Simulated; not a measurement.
# YN: biaxial against axial strain, part 2 of 3

This session takes YN and sets out to strain the cell in the xy plane and along z independently.

DFT PBEsol, scalar-relativistic, plane waves, PAW. The steps go on from the part before.

## (13) p = -0.080, q = 0.040

input.yaml reads:

```yaml
crystal:
  lattice:
    - [0.0, 2.24342, 2.53604]
    - [2.24342, 0.0, 2.53604]
    - [2.24342, 2.24342, 0.0]
  atoms:
    - { symbol: "Y", position: [0.0, 0.0, 0.0] }
    - { symbol: "N", position: [0.5, 0.5, 0.5] }
basis:
  ecutwfc: 420
kpoints:
  mp_grid: { grid: [12, 12, 12] }
hamiltonian:
  xc: pbesol
scf:
  occupations: { method: gaussian, width: 0.03 }
output:
  forces: true
  stress: true
  eigenvalues: true
  write_density: true
  write_potential: true
  elf: true
  volumetric_format: npy
```

Command:

```
> dft run input.yaml --threads 1 --pin off --max-ram 2560MiB --backend cpu --events-out ev --progress --plain --runs-dir out
```

Log (excerpt; [...] marks lines left out):

```text
Warning: RAYON_NUM_THREADS=1 ignored (pool sized by the plan → 1); use --threads N
[...]
Pseudopotentials: kind: paw
Pseudopotential: Y, paw, valence charge 11, recommended cutoff 420 eV (normal), Y.paw
Pseudopotential: N, paw, valence charge 5, recommended cutoff 420 eV (normal), N.paw
Functional definition: PBEsol
[...]
Crystal: 2 atoms, lattice volume = 25.527 Å³
[...]
  atom   1  Y     -0.00000000     0.00000000     0.00000000
  atom   2  N      0.00000000    -0.00000000     0.00000000
[...]
--- Stress (GPa, compression-positive) ---
       48.634434       0.000000       0.000000
        0.000000      48.634434       0.000000
        0.000000       0.000000      -1.107000
  P = ⅓ Tr σ = 32.0540 GPa (320.540 kbar)
--- Band table (eV; the first three rows and the last of 163) ---
  k-point 0: bands = ["-26.2388", "-5.8399", "-5.7563", "-5.7563", "0.6358", "13.3774", "14.0742", "14.0742", "16.3102", "16.9558", "17.6352", "17.6352"]
[...]
```

Run time: 3.1 s. Hardware: 1 thread of Arm Neoverse V2, shared host; peak memory 0.33 GiB.

The maps below are laid out on this run's own conventional cell (a, b, c = 3.173, 3.173, 5.072 Å).

Density in a lattice plane of the grid's cell (edges 3.17 and 5.07 Å, at 0.000 of the third edge), which holds Y and N.

Ten even steps from ' ' (0.08 e/Å³) to '@' (3.69 e/Å³):
```
@@@@@@**::..          ..::**@@@@
%%##**--..              ..--**##
==--::..                  ..::--
....                          ..
                                
                                
::::....                  ....::
++++--::..              ..::--++
%%%%**--..              ..--**%%
@@@@%%==::..          ..::==%%@@
%%%%**--..              ..--**%%
++++--::..              ..::--++
::::....                  ....::
                                
                                
....                          ..
==--::..                  ..::--
%%##**--..              ..--**##
@@@@@@**::..          ..::**@@@@
%%@@@@##--..          ..--##@@@@
```
Columns run along the first of these edges and rows up along the second, over one cell in 16 and 20 even steps from the bottom left corner. Atoms in the plane (fractional): Y at (0.00, 0.00), N at (0.00, 0.50).

ELF in the same plane.

Values, 12 rows by 8 columns:
```
0.77 0.85 0.63 0.08 0.09 0.08 0.63 0.85
0.71 0.59 0.17 0.06 0.10 0.06 0.17 0.59
0.18 0.16 0.13 0.11 0.11 0.11 0.13 0.16
0.70 0.69 0.56 0.23 0.10 0.23 0.56 0.69
0.60 0.79 0.77 0.32 0.09 0.32 0.77 0.79
0.04 0.66 0.82 0.36 0.08 0.36 0.82 0.66
0.60 0.79 0.77 0.32 0.09 0.32 0.77 0.79
0.70 0.69 0.56 0.23 0.10 0.23 0.56 0.69
0.18 0.16 0.13 0.11 0.11 0.11 0.13 0.16
0.71 0.59 0.17 0.06 0.10 0.06 0.17 0.59
0.77 0.85 0.63 0.08 0.09 0.08 0.63 0.85
0.33 0.77 0.78 0.11 0.09 0.11 0.78 0.77
```
Columns run along the first of these edges and rows up along the second, over one cell in 8 and 12 even steps from the bottom left corner. Atoms in the plane (fractional): Y at (0.00, 0.00), N at (0.00, 0.50).

Both are smooth fields of the valence electrons: close to the nuclei they are not physical.

Outside the cores ELF peaks at 0.84 in the shell around N, 0.6 Å from N.

## (14) Point p = -0.040, q = -0.080

input.yaml: that of step 13 with these lines changed.

```diff
@@ -2,5 +2,5 @@
   lattice:
-    - [0.0, 2.24342, 2.53604]
-    - [2.24342, 0.0, 2.53604]
-    - [2.24342, 2.24342, 0.0]
+    - [0.0, 2.34096, 2.24342]
+    - [2.34096, 0.0, 2.24342]
+    - [2.34096, 2.34096, 0.0]
   atoms:
```

Command:

```
> dft run input.yaml --threads 1 --pin off --max-ram 2560MiB --backend cpu --events-out ev --progress --plain --runs-dir out
```

Log:

```text
[... 32 lines left out ...]
SCF 1 converged in 6 iterations: F = -4176.795258 eV  dr2 = 1.37e-10
SCF converged after 6 iterations
Free energy (F): -4176.795258 eV
Harris-Foulkes:  -4176.795258 eV  (|F-HF|=8.64e-11)
Internal energy: -4176.795217 eV  (E = F + TS)
E sigma→0 (E₀):  -4176.795237 eV
Entropy (-TS):   -0.000041 eV (-0.021 meV/atom)
Fermi energy:    14.426101 eV
--- Per-component energies (eV) ---
  E_band       = -6.091243
  E_kinetic    = 447.589748
  E_local      = -521.923052  (includes V_loc(G=0)·N_el)
  E_nonlocal   = 97.717963
  E_hartree    = 163.132352
  E_xc         = -236.659622
  E_vxc        = -281.381250  (∫ρ·V_xc dr)
  E_paw        = -2896.370258  (= ΣΔE_a)
  E_vpaw       = -74.359444  (= ΣTr[D̂ρ^β])
  E_aug_tail   = 0.000097  (compensation charges beyond the density's cutoff)
  E_ewald      = -1230.459316
  E_core_change = 0.176872  (= ΣΔE_core)
  E_smearing   = -0.000041  (= −TS)
  E_closure    = 0.000000  (closes the sum)
  Σ components = -4176.795258   (vs F -4176.795258, Δ=0.00e0)
--- Forces (eV/Å), atoms counted from 1 ---
  atom   1  Y     -0.00000000     0.00000000    -0.00000000
  atom   2  N      0.00000000     0.00000000     0.00000000
  max |Σ_I F_I| component: 6.31e-30 eV/Å
--- Stress (GPa, compression-positive) ---
       28.748083       0.000000       0.000000
        0.000000      28.748083       0.000000
        0.000000       0.000000      52.353767
  P = ⅓ Tr σ = 36.6166 GPa (366.166 kbar)
--- Band table (eV; the first three rows and the last of 163) ---
  k-point 0: bands = ["-25.5619", "-5.0482", "-5.0221", "-5.0221", "1.1648", "14.2885", "14.2885", "14.6269", "17.5904", "17.5904", "18.0471", "19.5718"]
  k-point 1: bands = ["-25.5447", "-5.2164", "-5.0425", "-5.0351", "1.3750", "13.8471", "13.9779", "14.2639", "17.7294", "17.8231", "18.1778", "20.0142"]
  k-point 2: bands = ["-25.4975", "-5.6696", "-5.0704", "-5.0574", "1.9076", "12.8337", "13.3063", "13.5158", "17.9991", "18.4436", "18.6391", "21.0732"]
  k-point 162: bands = ["-25.1892", "-6.5745", "-5.6832", "-5.6832", "1.3599", "13.7579", "14.0450", "14.0947", "14.0947", "22.4499", "23.6927", "23.8308"]
```

It took 2.9 s on 1 thread of Arm Neoverse V2, shared host; peak memory 0.33 GiB.

The maps below are laid out on this run's own conventional cell (a, b, c = 3.311, 3.311, 4.487 Å).

Density in a lattice plane of the grid's cell (edges 3.31 and 4.49 Å, at 0.000 of the third edge), which holds Y and N.

Values in e/Å³, 12 rows by 8 columns:
```
3.73 2.92 0.88 0.18 0.11 0.18 0.88 2.92
1.71 1.09 0.33 0.12 0.09 0.12 0.33 1.09
0.52 0.38 0.19 0.10 0.09 0.10 0.19 0.38
1.01 0.69 0.30 0.14 0.09 0.14 0.30 0.69
3.15 1.91 0.58 0.19 0.12 0.19 0.58 1.91
3.59 2.78 0.76 0.22 0.13 0.22 0.76 2.78
3.15 1.91 0.58 0.19 0.12 0.19 0.58 1.91
1.01 0.69 0.30 0.14 0.09 0.14 0.30 0.69
0.52 0.38 0.19 0.10 0.09 0.10 0.19 0.38
1.71 1.09 0.33 0.12 0.09 0.12 0.33 1.09
3.73 2.92 0.88 0.18 0.11 0.18 0.88 2.92
3.12 3.55 1.27 0.22 0.13 0.22 1.27 3.55
```
Columns run along the first of these edges and rows up along the second, over one cell in 8 and 12 even steps from the bottom left corner. Atoms in the plane (fractional): Y at (0.00, 0.00), N at (0.00, 0.50).

ELF in the same plane.

Values, 12 rows by 8 columns:
```
0.75 0.85 0.61 0.08 0.09 0.08 0.61 0.85
0.80 0.67 0.21 0.06 0.10 0.06 0.21 0.67
0.19 0.16 0.12 0.11 0.11 0.11 0.12 0.16
0.76 0.73 0.58 0.24 0.10 0.24 0.58 0.73
0.61 0.79 0.76 0.32 0.09 0.32 0.76 0.79
0.06 0.62 0.78 0.34 0.08 0.34 0.78 0.62
0.61 0.79 0.76 0.32 0.09 0.32 0.76 0.79
0.76 0.73 0.58 0.24 0.10 0.24 0.58 0.73
0.19 0.16 0.12 0.11 0.11 0.11 0.12 0.16
0.80 0.67 0.21 0.06 0.10 0.06 0.21 0.67
0.75 0.85 0.61 0.08 0.09 0.08 0.61 0.85
0.33 0.77 0.72 0.11 0.09 0.11 0.72 0.77
```
Columns run along the first of these edges and rows up along the second, over one cell in 8 and 12 even steps from the bottom left corner. Atoms in the plane (fractional): Y at (0.00, 0.00), N at (0.00, 0.50).

Both are smooth fields of the valence electrons: close to the nuclei they are not physical.

The highest ELF values outside the cores: 0.83 in the shell around N, 0.7 Å from N.

## (15) p = -0.040, q = 0.000

input.yaml: that of step 14 with these lines changed.

```diff
@@ -2,4 +2,4 @@
   lattice:
-    - [0.0, 2.34096, 2.24342]
-    - [2.34096, 0.0, 2.24342]
+    - [0.0, 2.34096, 2.4385]
+    - [2.34096, 0.0, 2.4385]
     - [2.34096, 2.34096, 0.0]
```

Command:

```
> dft run input.yaml --threads 1 --pin off --max-ram 2560MiB --backend cpu --events-out ev --progress --plain --runs-dir out
```

Log (excerpt; [...] marks lines left out):

```text
[...]
SCF converged after 6 iterations
Free energy (F): -4177.132130 eV
[...]
E sigma→0 (E₀):  -4177.132123 eV
Entropy (-TS):   -0.000014 eV (-0.007 meV/atom)
Fermi energy:    13.099442 eV
[...]
--- Forces (eV/Å), atoms counted from 1 ---
  atom   1  Y     -0.00000000    -0.00000000    -0.00000000
  atom   2  N      0.00000000     0.00000000     0.00000000
[...]
--- Stress (GPa, compression-positive) ---
       19.161841       0.000000       0.000000
        0.000000      19.161841       0.000000
        0.000000       0.000000       4.742773
  P = ⅓ Tr σ = 14.3555 GPa (143.555 kbar)
--- Band table (eV; the first three rows and the last of 163) ---
  k-point 0: bands = ["-27.1735", "-6.7786", "-6.7574", "-6.7574", "0.0473", "12.9568", "13.1819", "13.1819", "16.0673", "16.4759", "16.4759", "17.4967"]
[...]
```

Run time: 3.2 s. Hardware: 1 thread of Arm Neoverse V2, shared host; peak memory 0.33 GiB.

Axes a, b and c in the maps are those of this run's conventional cell (a, b, c = 3.311, 3.311, 4.877 Å).

Density in a lattice plane of the grid's cell (edges 3.31 and 4.88 Å, at 0.000 of the third edge), which holds Y and N.

Ten even steps from ' ' (0.08 e/Å³) to '@' (3.68 e/Å³):
```
@@@@@@++::              ::++@@@@
%%%%**--..              ..--**%%
====--..                  ..--==
......                      ....
                                
....                          ..
::::....                  ....::
**++--::..              ..::--++
@@%%**--..              ..--**%%
@@@@##--..              ..--##@@
@@%%**--..              ..--**%%
**++--::..              ..::--++
::::....                  ....::
....                          ..
                                
......                      ....
====--..                  ..--==
%%%%**--..              ..--**%%
@@@@@@++::              ::++@@@@
%%@@@@**--..          ..--**@@@@
```
Columns run along the first of these edges and rows up along the second, over one cell in 16 and 20 even steps from the bottom left corner. Atoms in the plane (fractional): Y at (0.00, 0.00), N at (0.00, 0.50).

ELF in the same plane.

Values, 12 rows by 8 columns:
```
0.78 0.85 0.61 0.07 0.09 0.07 0.61 0.85
0.78 0.63 0.14 0.05 0.10 0.05 0.14 0.63
0.15 0.13 0.11 0.10 0.11 0.10 0.11 0.13
0.75 0.73 0.58 0.23 0.10 0.23 0.58 0.73
0.63 0.81 0.77 0.33 0.09 0.33 0.77 0.81
0.05 0.67 0.80 0.35 0.09 0.35 0.80 0.67
0.63 0.81 0.77 0.33 0.09 0.33 0.77 0.81
0.75 0.73 0.58 0.23 0.10 0.23 0.58 0.73
0.15 0.13 0.11 0.10 0.11 0.10 0.11 0.13
0.78 0.63 0.14 0.05 0.10 0.05 0.14 0.63
0.78 0.85 0.61 0.07 0.09 0.07 0.61 0.85
0.33 0.78 0.76 0.09 0.09 0.09 0.76 0.78
```
Columns run along the first of these edges and rows up along the second, over one cell in 8 and 12 even steps from the bottom left corner. Atoms in the plane (fractional): Y at (0.00, 0.00), N at (0.00, 0.50).

Both are smooth fields of the valence electrons: close to the nuclei they are not physical.

Maxima of ELF outside the ion cores: 0.83 in the shell around N, 0.7 Å from N.

## (16) Point p = -0.040, q = 0.080

input.yaml: that of step 15 with these lines changed.

```diff
@@ -2,4 +2,4 @@
   lattice:
-    - [0.0, 2.34096, 2.4385]
-    - [2.34096, 0.0, 2.4385]
+    - [0.0, 2.34096, 2.63358]
+    - [2.34096, 0.0, 2.63358]
     - [2.34096, 2.34096, 0.0]
@@ -20,5 +20 @@
   eigenvalues: true
-  write_density: true
-  write_potential: true
-  elf: true
-  volumetric_format: npy
```

Command:

```
> dft run input.yaml --threads 1 --pin off --max-ram 2560MiB --backend cpu --events-out ev --progress --plain --runs-dir out
```

Log (excerpt; [...] marks lines left out):

```text
Warning: RAYON_NUM_THREADS=1 ignored (pool sized by the plan → 1); use --threads N
[...]
[... 4 set-up lines as earlier in the session ...]
[...]
Crystal: 2 atoms, lattice volume = 28.865 Å³
[...]
  atom   1  Y     -0.00000000     0.00000000    -0.00000000
  atom   2  N      0.00000000     0.00000000     0.00000000
[...]
--- Stress (GPa, compression-positive) ---
       12.195554       0.000000       0.000000
        0.000000      12.195554       0.000000
        0.000000      -0.000000     -13.844101
  P = ⅓ Tr σ = 3.5157 GPa (35.157 kbar)
--- Band table (eV; the first three rows and the last of 163) ---
  k-point 0: bands = ["-28.5496", "-8.3191", "-8.1902", "-8.1902", "-0.9060", "11.6980", "12.1646", "12.1646", "14.4550", "14.7071", "15.5636", "15.5636"]
[...]
```

Wall time 2.5 s (1 thread of Arm Neoverse V2, shared host); peak memory 0.33 GiB.

## (17) p = 0.000, q = -0.040

input.yaml: that of step 16 with these lines changed.

```diff
@@ -2,5 +2,5 @@
   lattice:
-    - [0.0, 2.34096, 2.63358]
-    - [2.34096, 0.0, 2.63358]
-    - [2.34096, 2.34096, 0.0]
+    - [0.0, 2.4385, 2.34096]
+    - [2.4385, 0.0, 2.34096]
+    - [2.4385, 2.4385, 0.0]
   atoms:
@@ -20 +20,5 @@
   eigenvalues: true
+  write_density: true
+  write_potential: true
+  elf: true
+  volumetric_format: npy
```

Command:

```
> dft run input.yaml --threads 1 --pin off --max-ram 2560MiB --backend cpu --events-out ev --progress --plain --runs-dir out
```

Log (excerpt; [...] marks lines left out):

```text
[...]
SCF converged after 6 iterations
Free energy (F): -4177.198496 eV
[...]
E sigma→0 (E₀):  -4177.198484 eV
Entropy (-TS):   -0.000025 eV (-0.012 meV/atom)
Fermi energy:    12.550890 eV
[...]
--- Forces (eV/Å), atoms counted from 1 ---
  atom   1  Y     -0.00000000     0.00000000    -0.00000000
  atom   2  N      0.00000000     0.00000000    -0.00000000
[...]
--- Stress (GPa, compression-positive) ---
        1.321626       0.000000       0.000000
        0.000000       1.321626       0.000000
        0.000000       0.000000      14.709786
  P = ⅓ Tr σ = 5.7843 GPa (57.843 kbar)
--- Band table (eV; the first three rows and the last of 163) ---
  k-point 0: bands = ["-27.9413", "-7.5828", "-7.5828", "-7.5698", "-0.4594", "12.4303", "12.4303", "12.6569", "15.5564", "15.5564", "15.9352", "16.7296"]
[...]
```

It took 3.2 s on 1 thread of Arm Neoverse V2, shared host; peak memory 0.33 GiB.

The maps below are laid out on this run's own conventional cell (a, b, c = 3.449, 3.449, 4.682 Å).

Density in a lattice plane of the grid's cell (edges 3.45 and 4.68 Å, at 0.000 of the third edge), which holds Y and N.

Ten even steps from ' ' (0.07 e/Å³) to '@' (3.70 e/Å³):
```
@@@@@@**--..              ..--**@@@@
%%%%**==::                  ::==**%%
++==--::..                  ..::--==
::....                          ....
                                    
......                          ....
--::::..                      ..::::
**++==::..                  ..::==++
@@%%**--..                  ..--**%%
@@@@##==::..              ..::==##@@
@@%%**--..                  ..--**%%
**++==::..                  ..::==++
--::::..                      ..::::
......                          ....
                                    
::....                          ....
++==--::..                  ..::--==
%%%%**==::                  ::==**%%
@@@@@@**--..              ..--**@@@@
%%@@@@##==..              ..==##@@@@
```
Columns run along the first of these edges and rows up along the second, over one cell in 18 and 20 even steps from the bottom left corner. Atoms in the plane (fractional): Y at (0.00, 0.00), N at (0.00, 0.50).

ELF in the same plane.

Ten even steps from '0' (0.05) to '9' (0.86):
```
679995100000159997
999973000000037999
998631000000013689
543200000000000234
111100000000000111
555543210001234555
999876420002467899
889997520002579998
248998620002689984
016998620002689961
248998620002689984
889997520002579998
999876420002467899
555543210001234555
111100000000000111
543200000000000234
998631000000013689
999973000000037999
679995100000159997
358996100000169985
```
Columns run along the first of these edges and rows up along the second, over one cell in 18 and 20 even steps from the bottom left corner. Atoms in the plane (fractional): Y at (0.00, 0.00), N at (0.00, 0.50).

Both are smooth fields of the valence electrons: close to the nuclei they are not physical.

Maxima of ELF outside the ion cores: 0.83 in the shell around N, 0.7 Å from N.

## (18) At p = 0.000, q = 0.040

input.yaml: that of step 17 with these lines changed.

```diff
@@ -2,4 +2,4 @@
   lattice:
-    - [0.0, 2.4385, 2.34096]
-    - [2.4385, 0.0, 2.34096]
+    - [0.0, 2.4385, 2.53604]
+    - [2.4385, 0.0, 2.53604]
     - [2.4385, 2.4385, 0.0]
@@ -20,5 +20 @@
   eigenvalues: true
-  write_density: true
-  write_potential: true
-  elf: true
-  volumetric_format: npy
```

Command:

```
> dft run input.yaml --threads 1 --pin off --max-ram 2560MiB --backend cpu --events-out ev --progress --plain --runs-dir out
```

Log (excerpt; [...] marks lines left out):

```text
[...]
SCF converged after 6 iterations
Free energy (F): -4177.183595 eV
[...]
E sigma→0 (E₀):  -4177.183593 eV
Entropy (-TS):   -0.000004 eV (-0.002 meV/atom)
Fermi energy:    11.481009 eV
[...]
--- Forces (eV/Å), atoms counted from 1 ---
  atom   1  Y     -0.00000000     0.00000000     0.00000000
  atom   2  N      0.00000000     0.00000000     0.00000000
[...]
--- Stress (GPa, compression-positive) ---
       -5.066812       0.000000       0.000000
        0.000000      -5.066812       0.000000
        0.000000       0.000000     -12.309582
  P = ⅓ Tr σ = -7.4811 GPa (-74.811 kbar)
--- Band table (eV; the first three rows and the last of 163) ---
  k-point 0: bands = ["-29.4064", "-9.1370", "-9.0977", "-9.0977", "-1.3808", "11.2879", "11.4356", "11.4356", "14.2167", "14.5583", "14.5583", "14.9369"]
[...]
```

Run time: 2.5 s. Hardware: 1 thread of Arm Neoverse V2, shared host; peak memory 0.33 GiB.

## (19) p = 0.040, q = -0.080

input.yaml: that of step 18 with these lines changed.

```diff
@@ -2,5 +2,5 @@
   lattice:
-    - [0.0, 2.4385, 2.53604]
-    - [2.4385, 0.0, 2.53604]
-    - [2.4385, 2.4385, 0.0]
+    - [0.0, 2.53604, 2.24342]
+    - [2.53604, 0.0, 2.24342]
+    - [2.53604, 2.53604, 0.0]
   atoms:
```

Command:

```
> dft run input.yaml --threads 1 --pin off --max-ram 2560MiB --backend cpu --events-out ev --progress --plain --runs-dir out
```

Log (excerpt; [...] marks lines left out):

```text
[...]
SCF converged after 6 iterations
Free energy (F): -4176.970442 eV
[...]
E sigma→0 (E₀):  -4176.970412 eV
Entropy (-TS):   -0.000060 eV (-0.030 meV/atom)
Fermi energy:    12.308502 eV
[...]
--- Forces (eV/Å), atoms counted from 1 ---
  atom   1  Y      0.00000000     0.00000000    -0.00000000
  atom   2  N     -0.00000000    -0.00000000    -0.00000000
[...]
--- Stress (GPa, compression-positive) ---
       -8.776075       0.000000      -0.000000
        0.000000      -8.776075      -0.000000
       -0.000000      -0.000000      31.422983
  P = ⅓ Tr σ = 4.6236 GPa (46.236 kbar)
--- Band table (eV; the first three rows and the last of 163) ---
  k-point 0: bands = ["-28.5324", "-8.2291", "-8.2291", "-8.2223", "-0.9078", "11.7887", "11.7887", "12.5043", "14.8614", "14.8614", "15.0240", "15.9163"]
[...]
```

Wall time 2.4 s (1 thread of Arm Neoverse V2, shared host); peak memory 0.33 GiB.

## (20) p = 0.040, q = 0.000

input.yaml: that of step 19 with these lines changed.

```diff
@@ -2,4 +2,4 @@
   lattice:
-    - [0.0, 2.53604, 2.24342]
-    - [2.53604, 0.0, 2.24342]
+    - [0.0, 2.53604, 2.4385]
+    - [2.53604, 0.0, 2.4385]
     - [2.53604, 2.53604, 0.0]
```

Command:

```
> dft run input.yaml --threads 1 --pin off --max-ram 2560MiB --backend cpu --events-out ev --progress --plain --runs-dir out
```

Log (excerpt; [...] marks lines left out):

```text
[...]
SCF converged after 6 iterations
Free energy (F): -4177.106186 eV
[...]
E sigma→0 (E₀):  -4177.106183 eV
Entropy (-TS):   -0.000007 eV (-0.003 meV/atom)
Fermi energy:    10.995001 eV
[...]
--- Forces (eV/Å), atoms counted from 1 ---
  atom   1  Y     -0.00000000     0.00000000     0.00000000
  atom   2  N      0.00000000    -0.00000000    -0.00000000
[...]
--- Stress (GPa, compression-positive) ---
      -14.616915       0.000000      -0.000000
        0.000000     -14.616915      -0.000000
       -0.000000      -0.000000      -8.012799
  P = ⅓ Tr σ = -12.4155 GPa (-124.155 kbar)
--- Band table (eV; the first three rows and the last of 163) ---
  k-point 0: bands = ["-30.1021", "-9.8430", "-9.8430", "-9.8087", "-1.8017", "10.8181", "10.8181", "10.9643", "13.7572", "13.7572", "14.0733", "14.1643"]
[...]
```

It took 2.5 s on 1 thread of Arm Neoverse V2, shared host; peak memory 0.33 GiB.

## (21) At p = 0.040, q = 0.080

input.yaml: that of step 20 with these lines changed.

```diff
@@ -2,4 +2,4 @@
   lattice:
-    - [0.0, 2.53604, 2.4385]
-    - [2.53604, 0.0, 2.4385]
+    - [0.0, 2.53604, 2.63358]
+    - [2.53604, 0.0, 2.63358]
     - [2.53604, 2.53604, 0.0]
```

Command:

```
> dft run input.yaml --threads 1 --pin off --max-ram 2560MiB --backend cpu --events-out ev --progress --plain --runs-dir out
```

Log (excerpt; [...] marks lines left out):

```text
Warning: RAYON_NUM_THREADS=1 ignored (pool sized by the plan → 1); use --threads N
[...]
[... 4 set-up lines as earlier in the session ...]
[...]
Crystal: 2 atoms, lattice volume = 33.876 Å³
[...]
  atom   1  Y     -0.00000000     0.00000000     0.00000000
  atom   2  N      0.00000000    -0.00000000     0.00000000
[...]
--- Stress (GPa, compression-positive) ---
      -18.892162       0.000000      -0.000000
        0.000000     -18.892162      -0.000000
       -0.000000      -0.000000     -21.696696
  P = ⅓ Tr σ = -19.8270 GPa (-198.270 kbar)
--- Band table (eV; the first three rows and the last of 163) ---
  k-point 0: bands = ["-31.4270", "-11.2235", "-11.1758", "-11.1758", "-2.5744", "9.8370", "9.9287", "9.9287", "12.5722", "12.6130", "12.8585", "12.8585"]
[...]
```

Wall time 2.9 s (1 thread of Arm Neoverse V2, shared host); peak memory 0.34 GiB.

(Continued in part 3 of 3.)
